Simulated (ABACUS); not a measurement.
Crystal: ZrB.

```
Zr B
1.0
     0.00000    2.32500    2.32500
     2.32500    0.00000    2.32500
     2.32500    2.32500    0.00000
Zr B
1 1
Direct
  0.00000 0.00000 0.00000
  0.50000 0.50000 0.50000
```

Base run:

| Item | Value |
| --- | --- |
| Program | ABACUS 3.10.1 |
| Functional | PBE |
| Potentials or basis | PseudoDojo NC SR 0.4.1 PBE standard |
| Cutoff | 1034 eV |
| Density cutoff | 4136 eV |
| Basis | plane waves |
| k mesh | 10 × 10 × 10 |
| Occupations | fermi-dirac, width 0.05 eV |
| Spin | no spin polarisation |

Its results: band gap on the k mesh none (metal or under the smearing width); pressure 34.6 GPa.

The run is repeated on the same cell with these changes: cutoff from 1034 eV to 1361 eV; density cutoff from 4136 eV to 5442 eV; basis from plane waves to DZP LCAO (the cutoffs set its grid). What comes out?

Band gap on the k mesh none (metal or under the smearing width); pressure 35.5 GPa.

Caveats: the pressure on the cell as given is tens of GPa; the atomic orbitals were generated for these runs and aren't a published set (some runs); the basis of atomic orbitals isn't converged, which shifts pressures, moduli and gaps (some runs).

Not every run made on this cell is shown here.

Run times: of two timed runs behind this (PBE single point; inputs of 2 atoms), the shorter needed 7.5 s of wall time and the longer 8.2 s, on 4 MPI ranks of AMD EPYC 7B13 (Zen 3) or Intel Xeon Platinum 8375C (Ice Lake). Launch command: `OMP_NUM_THREADS=1 mpirun -np 4 abacus > log`. The hosts were shared, so the times are rough.
